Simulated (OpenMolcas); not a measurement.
**Eu³⁺ among point charges: CASSCF levels and susceptibility**

How does a field of 3 point charges split the states of Eu³⁺, and what χT follows?

Program: OpenMolcas 26.06. Level of theory: state-averaged CASSCF, spin-orbit coupling by RASSI with atomic mean-field integrals. These are calculated values, not measurements, unless marked.

**1. What is computed**

| Property | Result |
| --- | --- |
| Species | Eu³⁺ (europium, Z = 63, 60 electrons) |
| Basis | ANO-RCC-VDZP [7s6p4d2f1g], 68 functions |
| Scalar Hamiltonian | DKH2, point nucleus |
| Inactive shells | 1s 2s 2p 3s 3p 3d 4s 4p 4d 5s 5p |
| Active space | 6 electrons in 7 orbitals (4f) |
| Some configurations of this space | 4f6 |
| Orbitals | optimised for the highest spin of each parity, averaged over all roots |

The outer shells:

4f6
```
4f [↑ ][↑ ][↑ ][↑ ][↑ ][↑ ][  ]
```

The ion sits among 3 point charges of -1 e arranged as a planar triangle (D3h), 2.38 Å from the ion.

The work runs as a chain of OpenMolcas steps in one folder; each step below is one input file. Labels, J, g values, rates, χT and fits are worked out afterwards by a script from the matrices that RASSI stores.

**2. Basis and integrals**

a.inp

```
&GATEWAY
Coord
1

Eu 0.0 0.0 0.0
Basis=ANO-RCC-VDZP
Group=NoSym
NoMove
AngMom=0.0 0.0 0.0
AMFI
XField
3 Angstrom 0
2.380000 0.000000 0.000000 -1.000000
-1.190000 2.061140 0.000000 -1.000000
-1.190000 -2.061140 0.000000 -1.000000
&SEWARD
```

Started as:

```console
$ OMP_NUM_THREADS=1 MOLCAS_MEM=2252 MOLCAS_PROJECT=a pymolcas a.inp > a.log
```

What it wrote:

```text
Basis set label: EU.ANO-RCC...7S6P4D2F1G.

      Electronic valence basis set:
      ------------------
      Associated Effective Charge  63.000000 au
      Associated Actual Charge     63.000000 au
      Nuclear Model: Point charge

      Shell  nPrim  nBasis  Cartesian Spherical Contaminant
         s      25       7        X
         p      22       6        X
         d      15       4                 X
         f      11       2                 X
         g       4       1                 X
                  Relativistic Douglas-Kroll-Hess integrals:
                    - DKH order of Hamiltonian: 2
                    - DKH order of Properties : 0
                  Atomic mean-field integrals
```

**3. Reference wave functions, septets, 7 roots**

a.inp

```
&RASSCF
FileOrb=start.orb
Symmetry=1
Spin=7
nActEl=6 0 0
Inactive=27
Ras2=7
CIRoot=7 7 1
SDav=7
CIMx=300
Iter=120 100
PrWF=0.3
OrbListing=Nothing
MaxOrb=0
>>> COPY $Project.JobIph JOB001
```

start.orb holds the contracted functions of the basis, ordered by shell, or the orbitals of the step before.

What it wrote, shortened:

```text
[...]
      Number of active orbitals                  7
[...]
      Spin quantum number                      3.0
[...]
      Active orbitals                            7
[...]
      Number of CSFs                             7
      Number of root(s) required                 7
[...]
      Convergence after 10 iterations
[...]
      Natural orbitals and occupation numbers for root  1
      sym 1:   1.000000   1.000000   1.000000   1.000000   1.000000   1.000000   0.000000
      Natural orbitals and occupation numbers for root  2
      sym 1:  -0.000000   1.000000   1.000000   1.000000   1.000000   1.000000   1.000000
      Natural orbitals and occupation numbers for root  3
      sym 1:   1.000000   0.000000   1.000000   1.000000   1.000000   1.000000   1.000000
::    RASSCF root number  1 Total energy: -10835.53359446
::    RASSCF root number  2 Total energy: -10835.53341928
::    RASSCF root number  3 Total energy: -10835.53025767
::    RASSCF root number  4 Total energy: -10835.53025767
::    RASSCF root number  5 Total energy: -10835.52881303
::    RASSCF root number  6 Total energy: -10835.52881303
::    RASSCF root number  7 Total energy: -10835.52830390
```

**4. CASSCF: quintets, 140 roots**

a.inp

```
&RASSCF
FileOrb=start.orb
Symmetry=1
Spin=5
nActEl=6 0 0
Inactive=27
Ras2=7
CIRoot=140 140 1
SDav=140
CIMx=300
Iter=120 100
PrWF=0.3
OrbListing=Nothing
MaxOrb=0
CIOnly
>>> COPY $Project.JobIph JOB002
```

What it wrote, shortened:

```text
[...]
      Number of active orbitals                  7
[...]
      Spin quantum number                      2.0
[...]
      Active orbitals                            7
[...]
      Number of CSFs                           140
      Number of root(s) required               140
[...]
      Natural orbitals and occupation numbers for root  1
      sym 1:   0.763800   0.826654   0.904948   0.924815   0.904010   0.900877   0.774897
      Natural orbitals and occupation numbers for root  2
      sym 1:   0.763810   0.900881   0.904391   0.924812   0.904569   0.826653   0.774884
      Natural orbitals and occupation numbers for root  3
      sym 1:   0.924264   0.791364   0.912240   0.767247   0.815734   0.877364   0.911786
::    RASSCF root number  1 Total energy: -10835.42044778
::    RASSCF root number  2 Total energy: -10835.42044778
::    RASSCF root number  3 Total energy: -10835.41969876
[...]
::    RASSCF root number 27 Total energy: -10835.39777540
::    RASSCF root number 28 Total energy: -10835.39777540
::    RASSCF root number 29 Total energy: -10835.39741909
::    RASSCF root number 30 Total energy: -10835.39741909
```

CIOnly: the orbitals of an earlier block are kept, and only the CI is solved.

**5. Reference wave functions, triplets, 162 roots**

a.inp

```
&RASSCF
FileOrb=start.orb
Symmetry=1
Spin=3
nActEl=6 0 0
Inactive=27
Ras2=7
CIRoot=162 162 1
SDav=588
CIMx=300
Iter=120 100
PrWF=0.3
OrbListing=Nothing
MaxOrb=0
CIOnly
>>> COPY $Project.JobIph JOB003
```

Started as:

```console
$ OMP_NUM_THREADS=1 MOLCAS_MEM=2252 MOLCAS_PROJECT=a pymolcas a.inp > a.log
```

What it wrote, shortened:

```text
[...]
      Number of active orbitals                  7
[...]
      Spin quantum number                      1.0
[...]
      Active orbitals                            7
[...]
      Number of CSFs                           588
      Number of root(s) required               162
[...]
      Natural orbitals and occupation numbers for root  1
      sym 1:   0.850420   0.858570   0.863418   0.869461   0.863418   0.858570   0.836144
      Natural orbitals and occupation numbers for root  2
      sym 1:   0.842864   0.863677   0.868942   0.879204   0.858609   0.862983   0.823720
      Natural orbitals and occupation numbers for root  3
      sym 1:   0.842532   0.858953   0.863690   0.879203   0.868815   0.862971   0.823836
::    RASSCF root number  1 Total energy: -10835.32658787
::    RASSCF root number  2 Total energy: -10835.32656030
::    RASSCF root number  3 Total energy: -10835.32656030
[...]
::    RASSCF root number 27 Total energy: -10835.31688971
::    RASSCF root number 28 Total energy: -10835.31688720
::    RASSCF root number 29 Total energy: -10835.31688720
::    RASSCF root number 30 Total energy: -10835.31686483
```

CIOnly: the orbitals of an earlier block are kept, and only the CI is solved.

**6. RASSI: spin-orbit coupling between the states**

a.inp

```
&RASSI
NrOfJobIphs=2 7 77
1 2 3 4 5 6 7
1 2 3 4 5 6 7 8 9 10 11 12 13 14 15 16 17 18 19 20 21 22 23 24 25 26 27
28 29 30 31 32 33 34 35 36 37 38 39 40 41 42 43 44 45 46 47 48 49 50 51
52 53 54 55 56 57 58 59 60 61 62 63 64 65 66 67 68 69 70 71 72 73 74 75
76 77
IphNames
JOB001
JOB002
EJob
SpinOrbit
DIPRint=1.0
SOCoupling=1000.0
Subsets=2
Property=9
'ANGMOM' 1 'ANGMOM' 2 'ANGMOM' 3 'MLTPL  1' 1 'MLTPL  1' 2 'MLTPL  1' 3
'AMFI' 1 'AMFI' 2 'AMFI' 3
SOProperty=3
'ANGMOM' 1 'ANGMOM' 2 'ANGMOM' 3
```

What it wrote, shortened:

```text
SPIN-FREE ENERGIES:
  (Shifted by EMIN (a.u.) =     -10835.5335944612)
 SF State       Relative EMIN(au)   Rel lowest level(eV)    D:o, cm**(-1)      L_eff
     1             0.0000000000        0.0000000000              0.0000         3.0
     2             0.0001751861        0.0047670564             38.4489         3.0
     3             0.0033367901        0.0907986852            732.3408         3.0
     4             0.0033367901        0.0907986852            732.3408         3.0
     5             0.0047814281        0.1301092878           1049.4022         3.0
     6             0.0047814281        0.1301092878           1049.4022         3.0
     7             0.0052905643        0.1439635895           1161.1447         3.0
     8             0.1131466828        3.0788780881          24832.8265         2.0
     9             0.1131466828        3.0788780881          24832.8265         2.0
    10             0.1138957046        3.0992600089          24997.2178         2.0
[...]
Eigenvalues of complex Hamiltonian:
   -----------------------------------
  (Shifted by EMIN (a.u.) =     -10835.5335944612)
 SO State       Relative EMIN(au)   Rel lowest level(eV)    D:o, cm**(-1)     J-value
     1            -0.0155585411        0.0000000000              0.0000         0.7
     2            -0.0151245391        0.0118097966             95.2524         1.1
     3            -0.0129286675        0.0715625070            577.1905         1.2
     4            -0.0129286673        0.0715625112            577.1906         1.2
     5            -0.0102771481        0.1437140251           1159.1318         1.8
     6            -0.0102355819        0.1448450983           1168.2545         1.6
     7            -0.0102355818        0.1448451023           1168.2545         1.6
     8            -0.0098768625        0.1546063515           1246.9843         1.4
     9            -0.0098768624        0.1546063555           1246.9844         1.4
    10            -0.0062974717        0.2520065358           2032.5698         1.7
    11            -0.0062130704        0.2543032131           2051.0937         1.6
[...]
```

Time for these steps: 66 s (1 thread of Arm Neoverse V1, shared host).

Spin-free states, with their symmetry labels:

```tsv
state	degeneracy	E (cm-1)	free-ion L (%)
7A1	1	0	F (100)
7A2	1	38	F (100)
7E	2	732	F (100)
7E	2	1049	F (100)
7A2	1	1161	F (100)
5E	2	24833	D (100)
5E	2	24997	D (100)
5A1	1	25076	D (100)
5E	2	28384	L (100)
5E	2	28385	L (100)
5A1	1	28391	L (100)
5A1	1	28403	L (100)
quintet	2	28405	L (100)
5E	2	28412	L (100)
5E	2	28420	L (100)
5A1	1	28424	L (100)
5E	2	28466	L (100)
5E	2	28594	L (100)
5E	2	29397	G (100)
5A1	1	29640	G (100)
5A2	1	29649	G (100)
5E	2	29809	G (100)
5E	2	29887	G (100)
5A1	1	29909	G (100)
```

With spin-orbit coupling:

| E (cm-1) | Degeneracy | Label | 2S+1 | J | abs mJ (%) | g |
| --- | --- | --- | --- | --- | --- | --- |
| 0.0 | 1 | A1 | 7 | 0.68 | 0 (100) |  |
| 95.3 | 1 | A2 | 7 | 1.13 | 0 (100) |  |
| 577.2 | 2 | E | 7 | 1.44 | 1 (100) | 0.00 0.00 0.01 |
| 1159 | 1 | A1 | 7 | 1.82 | 0 (100) |  |
| 1168 | 2 | E | 7 | 1.87 | 1 (100) | 0.00 0.00 4.88 |
| 1247 | 2 | E | 7 | 2.27 | 2 (100) | 0.00 0.00 3.91 |
| 2033 | 1 | A2 | 7 | 3.20 | 3 (100) |  |
| 2051 | 1 | A1 | 7 | 3.19 | 3 (100) |  |
| 2065 | 1 | A2 | 7 | 2.96 | 0 (100) |  |
| 2079 | 2 | E | 7 | 2.95 | 1 (100) | 0.00 0.00 3.31 |
| 2113 | 2 | E | 7 | 2.93 | 2 (100) | 0.00 0.00 6.67 |
| 2918 | 2 | E | 7 | 4.14 | 4 (100) | 0.00 0.00 10.98 |
| 3105 | 1 | A2 | 7 | 3.95 | 3 (100) |  |
| 3118 | 1 | A1 | 7 | 3.96 | 3 (100) |  |
| 3171 | 2 | E | 7 | 3.96 | 2 (100) | 0.00 0.00 6.50 |
| 3206 | 2 | E | 7 | 3.97 | 1 (100) | 0.00 0.00 3.33 |
| 3217 | 1 | A1 | 7 | 3.98 | 0 (100) |  |
| 3846 | 2 | E | 7 | 5.07 | 5 (100) | 0.00 0.00 14.48 |
| 4158 | 2 | E | 7 | 4.95 | 4 (100) | 0.00 0.00 12.35 |
| 4325 | 1 | A2 | 7 | 4.95 | 3 (100) |  |
| 4331 | 1 | A1 | 7 | 4.95 | 3 (100) |  |
| 4421 | 2 | E | 7 | 4.97 | 2 (100) | 0.00 0.00 6.45 |
| 4468 | 2 | E | 7 | 4.98 | 1 (100) | 0.00 0.00 3.24 |
| 4483 | 1 | A2 | 7 | 4.99 | 0 (100) |  |

The table of states holds 24 of 53 computed; the rest, higher up, is left out. Labels of spin-orbit levels are those of the rotation subgroup (D3 for D3h). Principal g values are given for doublets only; a zero marks a field direction without first-order Zeeman splitting.

Powder χT (cm³ K/mol): 0.03 at 2 K, 0.07 at 5 K, 0.15 at 10 K, 0.29 at 20 K, 0.66 at 50 K, 0.98 at 100 K, 1.16 at 150 K, 1.30 at 200 K, 1.41 at 250 K, 1.50 at 300 K.

**7. Outcome**

| quantity | value |
| --- | --- |
| method | CASSCF |
| spin-free ground state | 7A1, 1-fold in its orbital part |
| first state of the same spin within the active space | 7A2 at 38.4 cm⁻¹ |
| lowest level | 1-fold A1 |
| next level | 95.3 cm⁻¹ |
| χT at 300 K | 1.50 cm³ K/mol |
| effective moment at 300 K | 3.47 μB |

The spin-free ground state (7A1) comes to 100 % from free-ion F terms and keeps the highest spin of the shell. The quintets, triplets rest on orbitals optimised for another spin in at least one step, which raises them against the optimised states. Not all states of the active space went into the spin-orbit step. High states of lower spin are left out of the spin-orbit mixing, and CASSCF puts spin-flip levels too high. This is an electrostatic model: the charges have no orbitals.
